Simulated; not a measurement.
# Au3N: the cost of one run

Computed with an electronic-structure code (DFT PBE, scalar-relativistic, plane waves, PAW, unless a step's input says otherwise).

The COD cell was measured well above room temperature, so it is larger than a cold one.

4 further runs of the same task are left out: 4 set aside as unsound or not needed.

**1. Starting point**

The structure is tetragonal, space group P4mm (No. 99). The conventional cell has a = 2.940 Å, b = 2.940 Å, c = 21.113 Å, α = 90.00°, β = 90.00°, γ = 90.00°. Around Au (site symmetry 4mm) lie 8 Au at 2.92 to 2.94 Å. Around Au (site symmetry 4mm) lie 12 Au at 2.92 to 2.94 Å. Au (site symmetry 4mm) has 1 N at 1.60 Å as nearest neighbours. N (site symmetry 4mm) is surrounded by 1 Au at 1.60 Å.

Structure file:

```cif
data_structure
_symmetry_space_group_name_H-M 'P4mm'
_symmetry_Int_Tables_number 99
_cell_length_a 2.9402
_cell_length_b 2.9402
_cell_length_c 21.1129
_cell_angle_alpha 90.000
_cell_angle_beta 90.000
_cell_angle_gamma 90.000
_cell_volume 182.52
loop_
_atom_site_label
_atom_site_type_symbol
_atom_site_symmetry_multiplicity
_atom_site_Wyckoff_symbol
_atom_site_fract_x
_atom_site_fract_y
_atom_site_fract_z
_atom_site_occupancy
Au1 Au 1 b 0.50000 0.50000 0.18946 1
Au2 Au 1 a 0.00000 0.00000 0.28686 1
Au3 Au 1 b 0.50000 0.50000 0.38426 1
N1 N 1 b 0.50000 0.50000 0.46005 1
```

This is the geometry of the first run shown, built on a cell relaxed beforehand with the same method.

**2. What is varied**

Atoms count from 1 in the order of the input.

N is moved along a line over the surface and along the normal, above a rigid substrate.

- position of N4 along the diagonal of the surface cell, from above Au3: 6 values from 0.00 to 3.47 Å, periodic
- height of N4 above the plane of Au3: 8 values from −0.30 to 3.83 Å

Nothing else is relaxed. Points are written as (first, second).

**3. Point (0.00 Å, 1.60 Å)**

The cell repeats along c, and a dipole correction in the vacuum removes the field between the copies.

File input.yaml:

```yaml
crystal:
  lattice:
    - [2.9402049745, 0.0, 0.0]
    - [0.0, 2.9402049745, 0.0]
    - [0.0, 0.0, 21.11292422]
  atoms:
    - { symbol: Au, position: [0.5, 0.5, 0.1894574128] }
    - { symbol: Au, position: [0.0, 0.0, 0.286860953] }
    - { symbol: Au, position: [0.5, 0.5, 0.3842634083] }
    - { symbol: "N", position: [0.5, 0.5, 0.4600463734] }
basis:
  ecutwfc: 420
kpoints:
  mp_grid: { grid: [9, 9, 1] }
hamiltonian:
  xc: pbe
scf:
  occupations: { method: gaussian, width: 0.1 }
output:
  forces: true
  eigenvalues: true
efield:
  axis: 3
  dipole_correction: true
  ramp_width: 0.04
```

On the command line:

```sh
dft run input.yaml --threads 1 --pin off --max-ram 3072MiB --backend cpu --events-out ev --progress --plain --runs-dir out
```

**Question.** How long does this run take on 1 thread of Arm Neoverse V1, shared host, and how much memory does it need?

About 11 s, with a peak of 0.36 GiB.
